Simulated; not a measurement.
# PrZrPd: what a guessed cell relaxes into

Aim: relax a trial structure of PrZrPd and see where it ends.

Program: an electronic-structure code. Level of theory: DFT PBE, scalar-relativistic, plane waves, PAW; 4f electrons in the core of a trivalent norm-conserving potential. These are calculated values, not measurements.

## (1) The starting structure

Symmetry: P-6m2, No. 187, hexagonal system. Conventional cell: a = 4.269 Å, b = 4.269 Å, c = 4.152 Å, α = 90.00°, β = 90.00°, γ = 120.00°. Pr (site symmetry -6m2) is surrounded by 6 Zr at 3.22 Å and 6 Pd at 3.22 Å. Zr (site symmetry -6m2) has 3 Pd at 2.46 Å in its first shell of neighbours. Around Pd (site symmetry -6m2) lie 3 Zr at 2.46 Å.

Structure file:

```
Pr Zr Pd
1.0
     4.26940    0.00000    0.00000
    -2.13470    3.69741    0.00000
     0.00000    0.00000    4.15150
Pr Zr Pd
1 1 1
Direct
  0.33333 0.66667 0.00000
  0.66667 0.33333 0.50000
  0.00000 0.00000 0.50000
```

Recipe of the guess: species swapped into a database cell of LaCuSn (P-6m2, No. 187), with Pr on the La sites, Zr on the Cu sites and Pd on the Sn sites. Lengths come from tabulated atomic sizes and are only a guess.

## (2) The guess as it stands, on a coarse mesh

input.yaml

```yaml
crystal:
  lattice:
    - [4.2694015, 0.0, 0.0]
    - [-2.13470075, 3.69741015, 0.0]
    - [0.0, 0.0, 4.15150395]
  atoms:
    - { symbol: Pr, position: [0.33333333, 0.66666667, 0.0] }
    - { symbol: Zr, position: [0.66666667, 0.33333333, 0.5] }
    - { symbol: Pd, position: [0.0, 0.0, 0.5] }
basis:
  ecutwfc: 660
kpoints:
  mp_grid: { grid: [6, 6, 4] }
hamiltonian:
  xc: pbe
  pseudopotentials:
    kind: paw
    paw: { Pr: "pseudopotentials/pbe/nc/lanthanide_3plus/Pr.nc.paw" }
scf:
  occupations: { method: gaussian, width: 0.1 }
  lower_state_search: "off"
output:
  forces: true
  stress: true
  eigenvalues: true
```

Command:

```
$ dft run input.yaml --threads 1 --pin off --max-ram 2560MiB --backend cpu --events-out ev --progress --plain --runs-dir out
```

The log of the run (excerpt; [...] marks lines left out):

```text
Warning: RAYON_NUM_THREADS=1 ignored (pool sized by the plan → 1); use --threads N
Pr: read from a norm-conserving record beside PAW files; such a site has no one-centre terms, and under a hybrid no exact exchange with its core (scaled_semilocal), whatever hamiltonian.pseudopotentials.frozen_core_exchange says
[...]
Pseudopotentials: kind: paw
Pseudopotential: Pr, nc, valence charge 11, recommended cutoff 653.07327 eV (normal), <dir>
Pseudopotential: Zr, paw, valence charge 12, recommended cutoff 420 eV (normal), Zr.paw
Pseudopotential: Pd, paw, valence charge 18, recommended cutoff 420 eV (normal), Pd.paw
Functional definition: PBE
[...]
Crystal: 3 atoms, lattice volume = 65.535 Å³
Basis set: ecut = 660 eV, 2543 PW (Γ), exchange–correlation on 72×72×72 points (8 copies of the dense FFT grid, shifted against one another)
Bands: 25, of which v1, the nominal top of the filled ones, is band 21 counted from 1 (20 counted from 0)
Symmetry: 12 space group operations
Space group: P-6m2 (ITA 187), of the structure as read, at distance tolerance 4.0e-5 Å
k-points: 21 of 144 (time reversal used)
[...]
SCF iter   1: F=—  HF=-12183.459056 eV  |F-HF|=—  |Δ(HF+E_count)|=         —  Δρ=4.62e-1  dr2=2.66e2  ethr=3.10e-3  ⟨swp⟩=4.1  Hψ=1834  notcnv=0
[...]
SCF iter  10: F=-12159.401246 eV  HF=-12159.401246 eV  |F-HF|=3.58e-9  |Δ(HF+E_count)|=   3.78e-8  Δρ=2.00e-6  dr2=4.89e-9  ethr=2.44e-10  ⟨swp⟩=4.0  Hψ=1783  notcnv=0
[...]
SCF converged after 10 iterations
Free energy (F): -12159.401246 eV
[...]
E sigma→0 (E₀):  -12159.397637 eV
Entropy (-TS):   -0.007217 eV (-2.406 meV/atom)
Fermi energy:    15.567310 eV
[...]
--- Forces (eV/Å), atoms counted from 1 ---
  atom   1  Pr     0.00000000     0.00000000     0.00000000
  atom   2  Zr    -0.00000000     0.00000000     0.00000000
  atom   3  Pd     0.00000000     0.00000000     0.00000000
[...]
--- Stress (GPa, compression-positive) ---
       22.485487       0.000000       0.000000
        0.000000      22.485487       0.000000
        0.000000       0.000000      12.293117
  P = ⅓ Tr σ = 19.0880 GPa (190.880 kbar)
--- Band table (eV; the first three rows and the last of 21) ---
  k-point 0: bands = ["-69.7747", "-35.6315", "-35.6315", "-35.3109", "-33.0385", "-20.0860", "-11.2610", "-11.2610", "-11.1256", "-2.0422", "-2.0422", "-2.0273", "10.1174", "11.0918", "11.7416", "11.7416", "11.9139", "11.9139", "14.8572", "15.2705", "15.2705", "16.2034", "16.2034", [...]
[...]
```

It took 16 s on 1 thread of Intel Xeon at 2.50GHz (Skylake/Cascade Lake), shared host; peak memory 0.37 GiB.

From the probe: pressure 19.1 GPa, largest force 0.00 eV/Å, gap on this mesh none (metal). A cheap, loose relaxation comes first.

## (3) Rough relaxation on the coarse mesh

input.yaml, as its differences from that of step 2:

```diff
@@ -25 +25,6 @@
   eigenvalues: true
+relax:
+  adjacent_minimum: "off"
+  f_tol: 0.04
+  max_steps: 70
+  cell: { stress_tol: 0.4 }
```

Command:

```
$ dft run input.yaml --threads 1 --pin off --max-ram 2560MiB --backend cpu --events-out ev --progress --plain --runs-dir out
```

The log of the run:

```text
Warning: RAYON_NUM_THREADS=1 ignored (pool sized by the plan → 1); use --threads N
Pr: read from a norm-conserving record beside PAW files; such a site has no one-centre terms, and under a hybrid no exact exchange with its core (scaled_semilocal), whatever hamiltonian.pseudopotentials.frozen_core_exchange says
Engine: dft, x86_64-unknown-linux-gnu
Pseudopotentials: kind: paw
Pseudopotential: Pr, nc, valence charge 11, recommended cutoff 653.07327 eV (normal), <dir>
Pseudopotential: Zr, paw, valence charge 12, recommended cutoff 420 eV (normal), Zr.paw
Pseudopotential: Pd, paw, valence charge 18, recommended cutoff 420 eV (normal), Pd.paw
Functional definition: PBE
  parameter kappa = 0.804
  parameter beta = 0.06672455060314922
  exchange = pbe_x(kappa = kappa, mu = beta*pi^2/3)
  correlation = pbe_c(beta = beta)
Crystal: 3 atoms, lattice volume = 65.535 Å³
Basis set: ecut = 660 eV, 2543 PW (Γ), exchange–correlation on 72×72×72 points (8 copies of the dense FFT grid, shifted against one another)
Bands: 25, of which v1, the nominal top of the filled ones, is band 21 counted from 1 (20 counted from 0)
Symmetry: 12 space group operations
Space group: P-6m2 (ITA 187), of the structure as read, at distance tolerance 4.0e-5 Å
k-points: 21 of 144 (time reversal used)
Non-local potential: Pr, projectors of the file, l = 0: 2, l = 1: 2, l = 2: 2, l = 3: 1
Non-local potential: Zr, projectors of the file, l = 0: 3, l = 1: 2, l = 2: 2, l = 3: 2
Non-local potential: Pd, projectors of the file, l = 0: 2, l = 1: 2, l = 2: 2, l = 3: 1
PAW form: soft (Blöchl's): semilocal exchange-correlation on the pseudo side does not see the compensation charge
PAW one-centre angular grid: Zr, 590 points (default); XC on 64 Gauss nodes
PAW one-centre angular grid: Pd, 590 points (default); XC on 64 Gauss nodes
Initial density: superposition of atomic densities (chi_scale 0.1, normalization cell, long waves kept (reshape's long-wave potential 0.00 eV rms))
Initial wavefunctions: pseudopotential atomic-orbital guess
Functional: x = pbe(κ = 0.804, μ = 0.2195149727645171), c = pbe(β = 0.06672455060314922)
SCF iter   1: F=—  HF=-12183.459056 eV  |F-HF|=—  |Δ(HF+E_count)|=         —  Δρ=4.62e-1  dr2=2.66e2  ethr=3.10e-3  ⟨swp⟩=4.1  Hψ=1834  notcnv=0
preconditioner: auto → Kerker (q_TF=auto, 2.523 Å⁻¹)  [metal: Δε(μ)=0.091 eV  Ē_g=8.595 eV  σ=0.100 eV  W_gap=0.47  n_scr=20 (ndim 8)  ℏωp=22.0 eV  f_vac=0.000  D(μ)=2.28/eV (n_scr^D=20)]
SCF iter   2: F=—  HF=-12160.589056 eV  |F-HF|=—  |Δ(HF+E_count)|=    2.29e1  Δρ=8.88e-2  dr2=9.90e0  ethr=3.10e-3  ⟨swp⟩=4.0  Hψ=1557  notcnv=0  defer=1
SCF iter   3: F=—  HF=-12159.601391 eV  |F-HF|=—  |Δ(HF+E_count)|=   9.88e-1  Δρ=3.13e-2  dr2=1.25e0  ethr=3.10e-3  ⟨swp⟩=2.2  Hψ=954  notcnv=0  defer=3
SCF iter   4: F=—  HF=-12159.403261 eV  |F-HF|=—  |Δ(HF+E_count)|=   1.98e-1  Δρ=4.53e-3  dr2=1.48e-2  ethr=3.05e-3  ⟨swp⟩=2.2  Hψ=792  notcnv=0  defer=3
SCF iter   5: F=—  HF=-12159.402787 eV  |F-HF|=—  |Δ(HF+E_count)|=   4.74e-4  Δρ=2.17e-3  dr2=7.08e-3  ethr=3.60e-5  ⟨swp⟩=1.8  Hψ=772  notcnv=0  defer=3
SCF iter   6: F=—  HF=-12159.401363 eV  |F-HF|=—  |Δ(HF+E_count)|=   1.42e-3  Δρ=6.23e-4  dr2=6.37e-4  ethr=1.73e-5  ⟨swp⟩=2.0  Hψ=626  notcnv=0  defer=3
SCF iter   7: F=—  HF=-12159.401240 eV  |F-HF|=—  |Δ(HF+E_count)|=   1.23e-4  Δρ=1.26e-4  dr2=2.15e-5  ethr=1.55e-6  ⟨swp⟩=2.0  Hψ=670  notcnv=0  defer=3
SCF iter   8: F=—  HF=-12159.401246 eV  |F-HF|=—  |Δ(HF+E_count)|=   6.33e-6  Δρ=3.01e-5  dr2=1.35e-6  ethr=5.24e-8  ⟨swp⟩=2.1  Hψ=655  notcnv=0  defer=3
SCF iter   9: F=—  HF=-12159.401246 eV  |F-HF|=—  |Δ(HF+E_count)|=   1.85e-7  Δρ=1.03e-5  dr2=1.75e-7  ethr=2.44e-10  ⟨swp⟩=7.3  Hψ=2651  notcnv=0
SCF iter  10: F=-12159.401246 eV  HF=-12159.401246 eV  |F-HF|=3.58e-9  |Δ(HF+E_count)|=   3.78e-8  Δρ=2.00e-6  dr2=4.89e-9  ethr=2.44e-10  ⟨swp⟩=4.0  Hψ=1783  notcnv=0
SCF 1 converged in 10 iterations: F = -12159.401246 eV  dr2 = 4.89e-9
relax step   1: F+E_penalty+E_count = -12159.40124609 eV  Δ(F+E_penalty+E_count) = +0.000e0 eV  max|allowed force component| = 1.619e-16 eV/Å  Δτ_max = 0.0000 Å  P = +19.088 GPa  Ω = 65.535 Å³  (10 SCF iters, dr2 threshold 1.00e-7 eV, accepted)
Crystal: 3 atoms, lattice volume = 74.587 Å³
Basis set: ecut = 660 eV, 2861 PW (Γ), exchange–correlation on 72×72×72 points (8 copies of the dense FFT grid, shifted against one another)
Initial density: handed on by an earlier stage of this run
Initial wavefunctions: those handed on with the density
SCF iter   1: F=—  HF=-12160.279398 eV  |F-HF|=—  |Δ(HF+E_count)|=         —  Δρ=3.06e-2  dr2=1.48e0  ethr=3.10e-3  ⟨swp⟩=6.6  Hψ=2502  notcnv=0
preconditioner: auto → Resta (q_TF=auto, 2.469 Å⁻¹)  ε∞=6.8  [insulator: Δε(μ)=0.127 eV  Ē_g=8.568 eV  σ=0.100 eV  W_gap=0.58  n_scr=20 (ndim 8)  ℏωp=20.6 eV  f_vac=0.000  D(μ)=2.61/eV (n_scr^D=20)  ε∞_Penn≈6.8]
SCF iter   2: F=—  HF=-12160.056371 eV  |F-HF|=—  |Δ(HF+E_count)|=   2.23e-1  Δρ=2.07e-2  dr2=2.70e-1  ethr=3.10e-3  ⟨swp⟩=2.0  Hψ=948  notcnv=0  defer=3
preconditioner: auto → Kerker (q_TF=auto, 2.469 Å⁻¹)  [metal: Δε(μ)=0.068 eV  Ē_g=8.194 eV  σ=0.100 eV  W_gap=0.37  n_scr=20 (ndim 8)  ℏωp=20.6 eV  f_vac=0.000  D(μ)=2.55/eV (n_scr^D=20)]
SCF iter   3: F=—  HF=-12160.016990 eV  |F-HF|=—  |Δ(HF+E_count)|=   3.94e-2  Δρ=5.75e-3  dr2=3.84e-2  ethr=6.58e-4  ⟨swp⟩=2.0  Hψ=914  notcnv=0  defer=3
SCF iter   4: F=—  HF=-12160.006715 eV  |F-HF|=—  |Δ(HF+E_count)|=   1.03e-2  Δρ=2.30e-3  dr2=4.92e-3  ethr=9.36e-5  ⟨swp⟩=2.0  Hψ=719  notcnv=0  defer=3
SCF iter   5: F=—  HF=-12160.006106 eV  |F-HF|=—  |Δ(HF+E_count)|=   6.10e-4  Δρ=6.62e-4  dr2=7.84e-4  ethr=1.20e-5  ⟨swp⟩=2.0  Hψ=687  notcnv=0  defer=3
SCF iter   6: F=—  HF=-12160.005982 eV  |F-HF|=—  |Δ(HF+E_count)|=   1.24e-4  Δρ=2.47e-4  dr2=1.12e-4  ethr=1.91e-6  ⟨swp⟩=1.6  Hψ=577  notcnv=0  defer=3
SCF iter   7: F=—  HF=-12160.005959 eV  |F-HF|=—  |Δ(HF+E_count)|=   2.28e-5  Δρ=3.44e-5  dr2=1.09e-6  ethr=2.73e-7  ⟨swp⟩=2.0  Hψ=722  notcnv=0  defer=3
SCF iter   8: F=-12160.005958 eV  HF=-12160.005958 eV  |F-HF|=2.87e-8  |Δ(HF+E_count)|=   3.47e-7  Δρ=8.46e-6  dr2=8.89e-8  ethr=7.32e-10  ⟨swp⟩=6.0  Hψ=2228  notcnv=0
SCF 2 converged in 8 iterations: F = -12160.005958 eV  dr2 = 8.89e-8
relax step   2: F+E_penalty+E_count = -12160.00595843 eV  Δ(F+E_penalty+E_count) = -6.047e-1 eV  max|allowed force component| = 6.476e-17 eV/Å  Δτ_max = 0.0000 Å  P = +3.296 GPa  Ω = 74.587 Å³  energy of the carried Pulay correction = -3.477e-4 eV  (8 SCF iters, dr2 threshold 3.00e-7 eV, accepted)
Crystal: 3 atoms, lattice volume = 77.025 Å³
Basis set: ecut = 660 eV, 2947 PW (Γ), exchange–correlation on 72×72×72 points (8 copies of the dense FFT grid, shifted against one another)
iter 1 solved again at ethr=2.59e-4 eV; its pass at ethr=3.10e-3 eV (dr2=1.06e-1 eV) is discarded
SCF iter   1: F=—  HF=-12160.052863 eV  |F-HF|=—  |Δ(HF+E_count)|=         —  Δρ=8.10e-3  dr2=1.07e-1  ethr=2.59e-4  ⟨swp⟩=1.0  Hψ=2789  notcnv=0
preconditioner: auto → Kerker (q_TF=auto, 2.456 Å⁻¹)  [metal: Δε(μ)=0.083 eV  Ē_g=8.254 eV  σ=0.100 eV  W_gap=0.44  n_scr=20 (ndim 8)  ℏωp=20.3 eV  f_vac=0.000  D(μ)=2.71/eV (n_scr^D=20)]
SCF iter   2: F=—  HF=-12160.037436 eV  |F-HF|=—  |Δ(HF+E_count)|=   1.54e-2  Δρ=4.12e-3  dr2=9.51e-3  ethr=2.59e-4  ⟨swp⟩=2.0  Hψ=773  notcnv=0
SCF iter   3: F=—  HF=-12160.035822 eV  |F-HF|=—  |Δ(HF+E_count)|=   1.61e-3  Δρ=1.45e-3  dr2=2.73e-3  ethr=2.32e-5  ⟨swp⟩=2.0  Hψ=738  notcnv=0
SCF iter   4: F=—  HF=-12160.035055 eV  |F-HF|=—  |Δ(HF+E_count)|=   7.67e-4  Δρ=3.23e-4  dr2=1.18e-4  ethr=6.67e-6  ⟨swp⟩=2.0  Hψ=692  notcnv=0
SCF iter   5: F=—  HF=-12160.035023 eV  |F-HF|=—  |Δ(HF+E_count)|=   3.25e-5  Δρ=6.86e-5  dr2=7.44e-6  ethr=2.89e-7  ⟨swp⟩=2.3  Hψ=962  notcnv=0
SCF iter   6: F=—  HF=-12160.035021 eV  |F-HF|=—  |Δ(HF+E_count)|=   1.47e-6  Δρ=2.30e-5  dr2=7.35e-7  ethr=1.81e-8  ⟨swp⟩=2.0  Hψ=598  notcnv=0
SCF iter   7: F=-12160.035021 eV  HF=-12160.035021 eV  |F-HF|=3.40e-9  |Δ(HF+E_count)|=   1.16e-7  Δρ=4.60e-6  dr2=2.58e-8  ethr=7.32e-10  ⟨swp⟩=5.2  Hψ=2184  notcnv=0
SCF 3 converged in 7 iterations: F = -12160.035021 eV  dr2 = 2.58e-8
relax step   3: F+E_penalty+E_count = -12160.03502131 eV  Δ(F+E_penalty+E_count) = -2.906e-2 eV  max|allowed force component| = 3.701e-17 eV/Å  Δτ_max = 0.0000 Å  P = +0.732 GPa  Ω = 77.025 Å³  energy of the carried Pulay correction = -4.307e-4 eV  (7 SCF iters, dr2 threshold 3.00e-7 eV, accepted)
Crystal: 3 atoms, lattice volume = 77.820 Å³
Basis set: ecut = 660 eV, 2995 PW (Γ), exchange–correlation on 72×72×72 points (8 copies of the dense FFT grid, shifted against one another)
iter 1 solved again at ethr=2.72e-5 eV; its pass at ethr=3.10e-3 eV (dr2=1.12e-2 eV) is discarded
SCF iter   1: F=—  HF=-12160.038758 eV  |F-HF|=—  |Δ(HF+E_count)|=         —  Δρ=2.61e-3  dr2=1.14e-2  ethr=2.72e-5  ⟨swp⟩=1.0  Hψ=2618  notcnv=0
preconditioner: auto → Kerker (q_TF=auto, 2.452 Å⁻¹)  [metal: Δε(μ)=0.069 eV  Ē_g=8.186 eV  σ=0.100 eV  W_gap=0.37  n_scr=20 (ndim 8)  ℏωp=20.2 eV  f_vac=0.000  D(μ)=2.80/eV (n_scr^D=20)]
SCF iter   2: F=—  HF=-12160.037188 eV  |F-HF|=—  |Δ(HF+E_count)|=   1.57e-3  Δρ=1.38e-3  dr2=1.13e-3  ethr=2.72e-5  ⟨swp⟩=2.0  Hψ=672  notcnv=0
SCF iter   3: F=—  HF=-12160.037001 eV  |F-HF|=—  |Δ(HF+E_count)|=   1.87e-4  Δρ=4.68e-4  dr2=3.06e-4  ethr=2.74e-6  ⟨swp⟩=2.0  Hψ=652  notcnv=0
SCF iter   4: F=—  HF=-12160.036918 eV  |F-HF|=—  |Δ(HF+E_count)|=   8.35e-5  Δρ=1.09e-4  dr2=1.48e-5  ethr=7.47e-7  ⟨swp⟩=2.0  Hψ=670  notcnv=0
SCF iter   5: F=—  HF=-12160.036907 eV  |F-HF|=—  |Δ(HF+E_count)|=   1.03e-5  Δρ=2.34e-5  dr2=8.61e-7  ethr=3.60e-8  ⟨swp⟩=2.0  Hψ=766  notcnv=0
SCF iter   6: F=-12160.036907 eV  HF=-12160.036907 eV  |F-HF|=3.18e-8  |Δ(HF+E_count)|=   1.49e-7  Δρ=7.77e-6  dr2=7.35e-8  ethr=7.32e-10  ⟨swp⟩=5.0  Hψ=2193  notcnv=0
SCF 4 converged in 6 iterations: F = -12160.036907 eV  dr2 = 7.35e-8
relax step   4: F+E_penalty+E_count = -12160.03690702 eV  Δ(F+E_penalty+E_count) = -1.886e-3 eV  max|allowed force component| = 3.392e-17 eV/Å  Δτ_max = 0.0000 Å  P = +0.033 GPa  Ω = 77.820 Å³  energy of the carried Pulay correction = -4.565e-4 eV  (6 SCF iters, dr2 threshold 3.00e-7 eV, accepted)
Basis set: ecut = 660 eV, 2995 PW (Γ), exchange–correlation on 80×80×80 points (8 copies of the dense FFT grid, shifted against one another)
Initial wavefunctions: pseudopotential atomic-orbital guess (no wavefunctions were taken with the density)
iter 1 solved again at ethr=1.01e-7 eV; its pass at ethr=3.10e-3 eV (dr2=4.15e-5 eV) is discarded
SCF iter   1: F=—  HF=-12160.037567 eV  |F-HF|=—  |Δ(HF+E_count)|=         —  Δρ=8.98e-5  dr2=4.74e-7  ethr=1.01e-7  ⟨swp⟩=3.0  Hψ=3534  notcnv=0
preconditioner: auto → Kerker (q_TF=auto, 2.452 Å⁻¹)  [metal: Δε(μ)=0.064 eV  Ē_g=8.164 eV  σ=0.100 eV  W_gap=0.35  n_scr=20 (ndim 8)  ℏωp=20.2 eV  f_vac=0.000  D(μ)=2.77/eV (n_scr^D=20)]
SCF iter   2: F=—  HF=-12160.037575 eV  |F-HF|=—  |Δ(HF+E_count)|=   8.50e-6  Δρ=4.72e-5  dr2=1.59e-7  ethr=1.16e-9  ⟨swp⟩=2.0  Hψ=879  notcnv=0
SCF iter   3: F=—  HF=-12160.037579 eV  |F-HF|=—  |Δ(HF+E_count)|=   3.92e-6  Δρ=1.19e-5  dr2=1.33e-7  ethr=3.87e-10  ⟨swp⟩=2.0  Hψ=842  notcnv=0
SCF iter   4: F=—  HF=-12160.037579 eV  |F-HF|=—  |Δ(HF+E_count)|=   9.75e-9  Δρ=2.05e-6  dr2=5.08e-9  ethr=3.24e-10  ⟨swp⟩=2.0  Hψ=649  notcnv=0
SCF iter   5: F=-12160.037579 eV  HF=-12160.037579 eV  |F-HF|=3.13e-10  |Δ(HF+E_count)|=   2.87e-9  Δρ=8.65e-7  dr2=7.10e-10  ethr=4.68e-12  ⟨swp⟩=4.3  Hψ=1893  notcnv=0
SCF 5 converged in 5 iterations: F = -12160.037579 eV  dr2 = 7.10e-10
relax step   5: F+E_penalty+E_count = -12160.03757923 eV  Δ(F+E_penalty+E_count) = -6.722e-4 eV  max|allowed force component| = 4.009e-17 eV/Å  Δτ_max = 0.0000 Å  P = +0.049 GPa  Ω = 77.820 Å³  stress off target by 1.13e-1 GPa  SCF on the basis re-selected at this cell (its energy is not comparable with the rows above)  (5 SCF iters)
basis re-selected at this cell: Δ(F+E_penalty+E_count) = -6.722e-4 eV, ΔP = +0.016 GPa vs the last step (what re-selecting the basis moved, of the pressure what is left beyond the Pulay correction that the steps carried, after the strain that the cell walked since its last selection, with what the two solves' SCF thresholds leave and, on support functions, any second-order correction that the steps lacked; it is no measure of the basis error at this ecutwfc). The dense FFT grid was sized anew with the basis: this SCF ran on 40×40×40 points, the steps before it on 36×36×36, so part of this shift can come from that change (see relax.cell in the input reference). This SCF's stress stands 1.13e-1 GPa from its target on what of the cell is left free (relax.cell.stress_tol is 4.00e-1 GPa) and its largest allowed force component is 4.01e-17 eV/Å (relax.f_tol is 4.00e-2 eV/Å): within both
SCF converged after 5 iterations
Free energy (F): -12160.037579 eV
Harris-Foulkes:  -12160.037579 eV  (|F-HF|=3.13e-10)
Internal energy: -12160.023728 eV  (E = F + TS)
E sigma→0 (E₀):  -12160.030654 eV
Entropy (-TS):   -0.013851 eV (-4.617 meV/atom)
Fermi energy:    12.643644 eV
--- Per-component energies (eV) ---
  E_band       = -437.606899
  E_kinetic    = 1080.767928
  E_local      = -3998.897025  (includes V_loc(G=0)·N_el)
  E_nonlocal   = 358.135737
  E_hartree    = 1554.882106
  E_xc         = -563.651641
  E_vxc        = -576.883300  (∫ρ·V_xc dr)
  E_paw        = -6704.160038  (= ΣΔE_a)
  E_vpaw       = -410.495533  (= ΣTr[D̂ρ^β])
  E_aug_tail   = 0.000024  (compensation charges beyond the density's cutoff)
  E_ewald      = -3887.100819
  E_smearing   = -0.013851  (= −TS)
  E_closure    = -0.000000  (closes the sum)
  Σ components = -12160.037579   (vs F -12160.037579, Δ=0.00e0)
--- Forces (eV/Å), atoms counted from 1 ---
  atom   1  Pr    -0.00000000    -0.00000000     0.00000000
  atom   2  Zr    -0.00000000     0.00000000     0.00000000
  atom   3  Pd     0.00000000    -0.00000000     0.00000000
  max |Σ_I F_I| component: 1.02e-16 eV/Å
--- Stress (GPa, compression-positive) ---
        0.016999       0.000000       0.000000
        0.000000       0.016999       0.000000
        0.000000       0.000000       0.113215
  P = ⅓ Tr σ = 0.0491 GPa (0.491 kbar)
--- Band table (eV; the first three rows and the last of 21) ---
  k-point 0: bands = ["-72.1820", "-37.9900", "-37.9900", "-37.7314", "-36.2411", "-23.4365", "-14.3277", "-14.3277", "-14.2934", "-5.3442", "-5.3442", "-5.3004", "7.5937", "9.0081", "9.4810", "9.4810", "9.5215", "9.5215", "12.1460", "12.5007", "12.5007", "13.3892", "13.3892", "14.4141", "14.4141"]
  k-point 1: bands = ["-72.1820", "-37.9900", "-37.9900", "-37.7316", "-36.2407", "-23.4347", "-14.3261", "-14.3261", "-14.2981", "-5.3863", "-5.3424", "-5.3424", "8.1555", "9.3211", "9.3211", "9.3687", "9.4489", "9.4489", "12.0623", "12.0623", "12.2109", "13.5590", "13.5590", "15.1379", "15.1790"]
  k-point 2: bands = ["-72.1820", "-37.9900", "-37.9900", "-37.7318", "-36.2404", "-23.4330", "-14.3244", "-14.3244", "-14.3028", "-5.4700", "-5.3405", "-5.3405", "8.7162", "9.2165", "9.2165", "9.3163", "9.3163", "10.7592", "10.8035", "11.9934", "11.9934", "13.1959", "13.1959", "15.0485", "16.4462"]
  k-point 20: bands = ["-72.1819", "-38.0107", "-37.9907", "-37.7317", "-36.2144", "-23.4244", "-14.3460", "-14.3272", "-14.3141", "-5.4335", "-5.4180", "-5.4109", "8.5308", "9.0089", "9.1533", "9.6351", "9.7406", "10.9166", "11.5803", "12.2139", "13.5083", "13.9283", "13.9456", "14.4864", "14.5688"]
--- Relaxed structure (4 steps of the walk, 4 accepted, 1 SCFs on fresh bases) ---
  F+E_penalty+E_count = -12160.03757923 eV   max|allowed force component| = 4.009e-17 eV/Å   (the final SCF, on the basis selected at the relaxed cell)
  cell:  # Å, volume = 77.8199 Å³
    - [4.52611892352115, 4.3508706808869816e-33, 0.0]
    - [-2.263059461760575, 3.919733968318792, 0.0]
    - [0.0, 0.0, 4.38640039816897]
  atoms:
    - { symbol: Pr, position: [0.3333333333333333, 0.6666666666666666, 0.0] }
    - { symbol: Zr, position: [0.6666666666666666, 0.3333333333333333, 0.49999999999999994] }
    - { symbol: Pd, position: [-2.3990482688269233e-33, -4.8131332271949855e-33, 0.49999999999999994] }
```

Run time: 74 s. Hardware: 1 thread of Intel Xeon at 2.50GHz (Skylake/Cascade Lake), shared host; peak memory 0.41 GiB.

Step by step:

```csv
step,energy from step 1 (eV/cell),largest force component (eV/Å),pressure (GPa),volume (Å³)
1,0.0000,0.0000,19.09,65.53
2,-0.6047,0.0000,3.30,74.59
3,-0.6338,0.0000,0.73,77.02
4,-0.6357,0.0000,0.03,77.82
5,-0.6363,0.0000,0.05,77.82
```

Step 1 is the start. Step 5 repeats the geometry before it on a plane-wave basis chosen anew for that cell, so its energy need not be comparable with the rows above.

|  | before | after | change |
| --- | --- | --- | --- |
| a (Å) | 4.269 | 4.526 | +6.0 % |
| b (Å) | 4.269 | 4.526 | +6.0 % |
| c (Å) | 4.152 | 4.386 | +5.7 % |
| volume (Å³/atom) | 21.84 | 25.94 | +18.7 % |
| shortest distance (Å) | 2.465 | 2.613 | +6.0 % |
| space group (0.01 Å) | P-6m2 | P-6m2 | same |

The run keeps the 12 symmetry operations of the start, so it could not have lowered the symmetry.

[end of part 1 of 2]
